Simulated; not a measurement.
**C₂H₆FGe (doublet): relaxing a cheap start**

Aim: relax a generated start of C₂H₆FGe (doublet) and see which bonds hold.

Method: UKS PBE0/def2-SVP; program: unnamed code, Gaussian basis.

### Step 1. The starting structure

10 atoms, charge 0, spin multiplicity 2.

Atoms are counted from 1 here; the program's logs count them from 0.

Bond lengths: C1–Ge2 1.885 Å, C1–H5 1.166 Å, C1–H6 1.128 Å, Ge2–C3 1.920 Å, Ge2–F4 1.700 Å, Ge2–H7 1.570 Å, C3–H8 1.060 Å, C3–H9 1.165 Å, C3–H10 1.121 Å. Angles: Ge2–C1–H5 110.2°, Ge2–C1–H6 113.0°, H5–C1–H6 105.0°, C1–Ge2–C3 108.3°, C1–Ge2–F4 112.1°, C1–Ge2–H7 109.5°, C3–Ge2–F4 108.9°, C3–Ge2–H7 109.3°, F4–Ge2–H7 108.7°, Ge2–C3–H8 112.7°, Ge2–C3–H9 111.0°, Ge2–C3–H10 111.5°, H8–C3–H9 105.8°, H8–C3–H10 109.0°, H9–C3–H10 106.6°.

As a file:

```xyz
10

C    -0.8643    1.4854   -0.2974
Ge    0.0546   -0.1158   -0.6806
C     0.7833   -0.7996    0.9593
F    -0.9669   -1.2912   -1.3623
H    -1.3490    1.9129   -1.2683
H    -1.7240    1.3389    0.4174
H     1.2247    0.1781   -1.6857
H     0.0386   -0.9891    1.6895
H     1.5143   -0.0327    1.4442
H     1.3717   -1.7380    0.7868
```

The start is a generated structure. Sticks and bond lists go by distance. No spin-orbit coupling is included. 

### Step 2. The run

The input, in.yaml:

```yaml
crystal:
  periodic: [false, false, false]
  atoms:
    - {symbol: C, position_ang: [-0.864300, 1.485400, -0.297400]}
    - {symbol: Ge, position_ang: [0.054600, -0.115800, -0.680600]}
    - {symbol: C, position_ang: [0.783300, -0.799600, 0.959300]}
    - {symbol: F, position_ang: [-0.966900, -1.291200, -1.362300]}
    - {symbol: H, position_ang: [-1.349000, 1.912900, -1.268300]}
    - {symbol: H, position_ang: [-1.724000, 1.338900, 0.417400]}
    - {symbol: H, position_ang: [1.224700, 0.178100, -1.685700]}
    - {symbol: H, position_ang: [0.038600, -0.989100, 1.689500]}
    - {symbol: H, position_ang: [1.514300, -0.032700, 1.444200]}
    - {symbol: H, position_ang: [1.371700, -1.738000, 0.786800]}
basis:
  gaussian: {orbitals: def2-SVP}
magnetization: {spin_polarized: true, initial_magnetization: 1}
hamiltonian: {xc: pbe0}
relax: {f_tol: 0.01, max_steps: 150}
```

On the command line:

```bash
dft run in.yaml --threads 1 --pin off --events-out ev --progress --plain --max-ram 24576MiB --backend cuda --devices 0, --max-vram 18GiB
```

Standard output:

```text
Functional definition: PBE0
  name "PBE0"
  cite "Adamo & Barone, J. Chem. Phys. 110, 6158 (1999) doi:10.1063/1.478522"
  cite "Perdew, Burke & Ernzerhof, Phys. Rev. Lett. 77, 3865 (1996) doi:10.1103/PhysRevLett.77.3865"
  parent pbe
  parameter a = 0.25
  parameter kappa = 0.804
  parameter beta = 0.06672455060314922
  exchange = (1 - a)*pbe_x(kappa = kappa, mu = beta*pi^2/3) + a*exact_x
  correlation = pbe_c(beta = beta)
1139 factors; integrals over basis functions are off by at most 3.3e-4 eV
mean field evaluation 1: about -61376.4207 eV, gradient 3.8e1 eV
mean field evaluation 2: about -61374.1431 eV, gradient 4.5e1 eV
mean field evaluation 4: about -61382.5823 eV, gradient 1.9e0 eV
mean field evaluation 8: about -61382.6096 eV, gradient 1.2e-1 eV
mean field evaluation 16: about -61382.6098 eV, gradient 2.2e-4 eV
mean field -61382.60980833 eV, -2255.7693038287 hartree, gradient 2.5e-5 eV, S^2 0.753748; 0 other end points of the search recorded, 0 dependent functions left out
the calculation of the forces begins
reference -61382.60983454 eV, -2255.7693047919 hartree; 30, 29 occupied and 74, 75 virtual orbitals, 1139 factors
relax step   1: F+E_penalty+E_count = -61382.60980833 eV  Δ(F+E_penalty+E_count) = +0.000e0 eV  max|allowed force component| = 3.322e0 eV/Å  Δτ_max = 0.0000 Å  (31 SCF iters, accepted)
these checks for a lower state are left out or cut short: starts, cluster_reference, orbital_swaps, neighbouring_geometries, increment
1139 factors; integrals over basis functions are off by at most 3.0e-4 eV
mean field -61383.12572243 eV, -2255.7882633224 hartree, gradient 1.6e-5 eV, S^2 0.754597; 0 other end points of the search recorded, 0 dependent functions left out
the calculation of the forces begins
reference -61383.12574967 eV, -2255.7882643232 hartree; 30, 29 occupied and 74, 75 virtual orbitals, 1139 factors
relax step   2: F+E_penalty+E_count = -61383.12572243 eV  Δ(F+E_penalty+E_count) = -5.159e-1 eV  max|allowed force component| = 1.672e0 eV/Å  Δτ_max = 0.1954 Å  (32 SCF iters, accepted)
these checks for a lower state are left out or cut short: starts, cluster_reference, orbital_swaps, neighbouring_geometries, increment
1139 factors; integrals over basis functions are off by at most 2.7e-4 eV
mean field evaluation 32: about -61383.2662 eV, gradient 1.7e-3 eV
mean field -61383.26624058 eV, -2255.7934272689 hartree, gradient 1.6e-5 eV, S^2 0.754293; 0 other end points of the search recorded, 0 dependent functions left out
the calculation of the forces begins
reference -61383.26626765 eV, -2255.7934282639 hartree; 30, 29 occupied and 74, 75 virtual orbitals, 1139 factors
relax step   3: F+E_penalty+E_count = -61383.26624058 eV  Δ(F+E_penalty+E_count) = -1.405e-1 eV  max|allowed force component| = 2.486e-1 eV/Å  Δτ_max = 0.1664 Å  (33 SCF iters, accepted)
these checks for a lower state are left out or cut short: starts, cluster_reference, orbital_swaps, neighbouring_geometries, increment
1139 factors; integrals over basis functions are off by at most 2.9e-4 eV
mean field -61383.19849263 eV, -2255.7909375780 hartree, gradient 5.9e-6 eV, S^2 0.754203; 0 other end points of the search recorded, 0 dependent functions left out
the calculation of the forces begins
reference -61383.19851976 eV, -2255.7909385747 hartree; 30, 29 occupied and 74, 75 virtual orbitals, 1139 factors
relax step   4: F+E_penalty+E_count = -61383.19849263 eV  Δ(F+E_penalty+E_count) = +6.775e-2 eV  max|allowed force component| = 9.650e-1 eV/Å  Δτ_max = 0.1103 Å  (32 SCF iters, rejected (line search))
these checks for a lower state are left out or cut short: starts, cluster_reference, orbital_swaps, neighbouring_geometries, increment
1139 factors; integrals over basis functions are off by at most 2.8e-4 eV
mean field -61383.27682286 eV, -2255.7938161608 hartree, gradient 1.7e-5 eV, S^2 0.754319; 0 other end points of the search recorded, 0 dependent functions left out
the calculation of the forces begins
reference -61383.27684994 eV, -2255.7938171558 hartree; 30, 29 occupied and 74, 75 virtual orbitals, 1139 factors
relax step   5: F+E_penalty+E_count = -61383.27682286 eV  Δ(F+E_penalty+E_count) = -1.058e-2 eV  max|allowed force component| = 5.605e-2 eV/Å  Δτ_max = 0.0536 Å  (32 SCF iters, accepted)
these checks for a lower state are left out or cut short: starts, cluster_reference, orbital_swaps, neighbouring_geometries, increment
1139 factors; integrals over basis functions are off by at most 2.8e-4 eV
mean field -61383.27741142 eV, -2255.7938377898 hartree, gradient 7.5e-6 eV, S^2 0.754319; 0 other end points of the search recorded, 0 dependent functions left out
the calculation of the forces begins
reference -61383.27743849 eV, -2255.7938387846 hartree; 30, 29 occupied and 74, 75 virtual orbitals, 1139 factors
relax step   6: F+E_penalty+E_count = -61383.27741142 eV  Δ(F+E_penalty+E_count) = -5.886e-4 eV  max|allowed force component| = 2.450e-2 eV/Å  Δτ_max = 0.0137 Å  (28 SCF iters, accepted)
these checks for a lower state are left out or cut short: starts, cluster_reference, orbital_swaps, neighbouring_geometries, increment
1139 factors; integrals over basis functions are off by at most 2.8e-4 eV
mean field -61383.27758070 eV, -2255.7938440109 hartree, gradient 2.1e-5 eV, S^2 0.754321; 0 other end points of the search recorded, 0 dependent functions left out
the calculation of the forces begins
reference -61383.27760776 eV, -2255.7938450053 hartree; 30, 29 occupied and 74, 75 virtual orbitals, 1139 factors
relax step   7: F+E_penalty+E_count = -61383.27758070 eV  Δ(F+E_penalty+E_count) = -1.693e-4 eV  max|allowed force component| = 4.191e-3 eV/Å  Δτ_max = 0.0159 Å  (25 SCF iters, accepted)
these checks for a lower state are left out or cut short: starts, cluster_reference, orbital_swaps, neighbouring_geometries, increment
1139 factors; integrals over basis functions are off by at most 2.8e-4 eV
mean field evaluation 64: about -61383.2776 eV, gradient 3.9e-4 eV
mean field -61383.27761368 eV, -2255.7938452228 hartree, gradient 2.2e-5 eV, S^2 0.754321; 0 other end points of the search recorded, 0 dependent functions left out
the calculation of the forces begins
reference -61383.27764073 eV, -2255.7938462169 hartree; 30, 29 occupied and 74, 75 virtual orbitals, 1139 factors
relax step   8: F+E_penalty+E_count = -61383.27761368 eV  Δ(F+E_penalty+E_count) = -3.298e-5 eV  max|allowed force component| = 5.696e-3 eV/Å  Δτ_max = 0.0096 Å  (26 SCF iters, accepted)
1139 factors; integrals over basis functions are off by at most 2.8e-4 eV
mean field -61383.27761368 eV, -2255.7938452228 hartree, gradient 2.2e-5 eV, S^2 0.754321; 1 other end points of the search recorded, 0 dependent functions left out
the calculation of the forces begins
reference -61383.27764073 eV, -2255.7938462169 hartree; 30, 29 occupied and 74, 75 virtual orbitals, 1139 factors
Total energy: -61383.27764073 eV, -2255.7938462169 hartree
Atom 0 at    -1.083695     1.360874    -0.424572 Å, force     0.000080    -0.000880    -0.002446 eV/Å
Atom 1 at     0.096786    -0.129282    -0.681775 Å, force    -0.000159     0.005541     0.005696 eV/Å
Atom 2 at     0.818011    -0.802850     0.985006 Å, force     0.001079    -0.005443    -0.003133 eV/Å
Atom 3 at    -0.854301    -1.442053    -1.357052 Å, force    -0.001458    -0.002118    -0.002804 eV/Å
Atom 4 at    -1.275114     2.099337    -1.209957 Å, force    -0.000996    -0.001611     0.002892 eV/Å
Atom 5 at    -1.652477     1.496347     0.501611 Å, force     0.001810     0.000078    -0.001666 eV/Å
Atom 6 at     1.162670     0.175888    -1.749083 Å, force     0.001166    -0.000946    -0.000607 eV/Å
Atom 7 at    -0.002226    -1.044737     1.676475 Å, force     0.001195     0.002543     0.001486 eV/Å
Atom 8 at     1.467458    -0.050267     1.456379 Å, force    -0.001163     0.000073     0.000563 eV/Å
Atom 9 at     1.405889    -1.714358     0.805869 Å, force    -0.001553     0.002763     0.000019 eV/Å
Dipole moment:     0.200859     0.368190     0.319024 e Å
```

Run time: 14 s. Hardware: 1 × NVIDIA H100 80GB HBM3 with 1 thread of AMD EPYC 7R13 (Zen 3), shared host; peak host memory 0.82 GiB.

Along the way: (the energy doesn't fall at every step)

```
step  energy from step 1 (eV)  largest force component (eV/Å)
   1                   0.0000                          3.3224
   2                  -0.5159                          1.6718
   3                  -0.6564                          0.2486
   4                  -0.5887                          0.9650
   5                  -0.6670                          0.0560
   6                  -0.6676                          0.0245
   7                  -0.6678                          0.0042
   8                  -0.6678                          0.0057
```

The force was under the threshold of 0.01 eV/Å already at step 7, but the program went on to step 8.

Close pairs (by a distance rule), those that changed most:

```
  bond  before (Å)  after (Å)  change (Å)
 C1–H5       1.166      1.095      -0.071
 C3–H9       1.165      1.100      -0.065
Ge2–F4       1.700      1.756      +0.056
 C3–H8       1.060      1.100      +0.040
C1–Ge2       1.885      1.918      +0.033
 C1–H6       1.128      1.095      -0.032
Ge2–H7       1.570      1.539      -0.031
C3–H10       1.121      1.099      -0.022
```

Mulliken charges at the end point, from the report:

```
atom  value (e)
  C1      -0.31
 Ge2       0.71
  C3      -0.33
  F4      -0.41
  H5       0.09
  H6       0.09
  H7      -0.10
  H8       0.08
  H9       0.08
 H10       0.09
```

At the end: Bond lengths: C1–Ge2 1.918 Å, C1–H5 1.095 Å, C1–H6 1.095 Å, Ge2–C3 1.937 Å, Ge2–F4 1.756 Å, Ge2–H7 1.539 Å, C3–H8 1.100 Å, C3–H9 1.100 Å, C3–H10 1.099 Å. Angles: Ge2–C1–H5 122.4°, Ge2–C1–H6 121.9°, H5–C1–H6 115.6°, C1–Ge2–C3 112.6°, C1–Ge2–F4 107.4°, C1–Ge2–H7 111.4°, C3–Ge2–F4 105.8°, C3–Ge2–H7 114.1°, F4–Ge2–H7 104.9°, Ge2–C3–H8 109.9°, Ge2–C3–H9 110.5°, Ge2–C3–H10 110.3°, H8–C3–H9 108.7°, H8–C3–H10 108.6°, H9–C3–H10 108.7°.

### Step 3. What came out

```
                  quantity           value
                     steps               8
             energy gained        0.668 eV
shift from the start (rms)         0.147 Å
              total energy  -61383.2776 eV
             dipole moment          2.53 D
                      ⟨S²⟩           0.754
```

What this shows: The bonds of the start are those of the end. C1–H5 went from 1.166 to 1.095 Å. No vibrations were run, so this is a stationary point, not a proven minimum, and this spin need not be the ground state's.
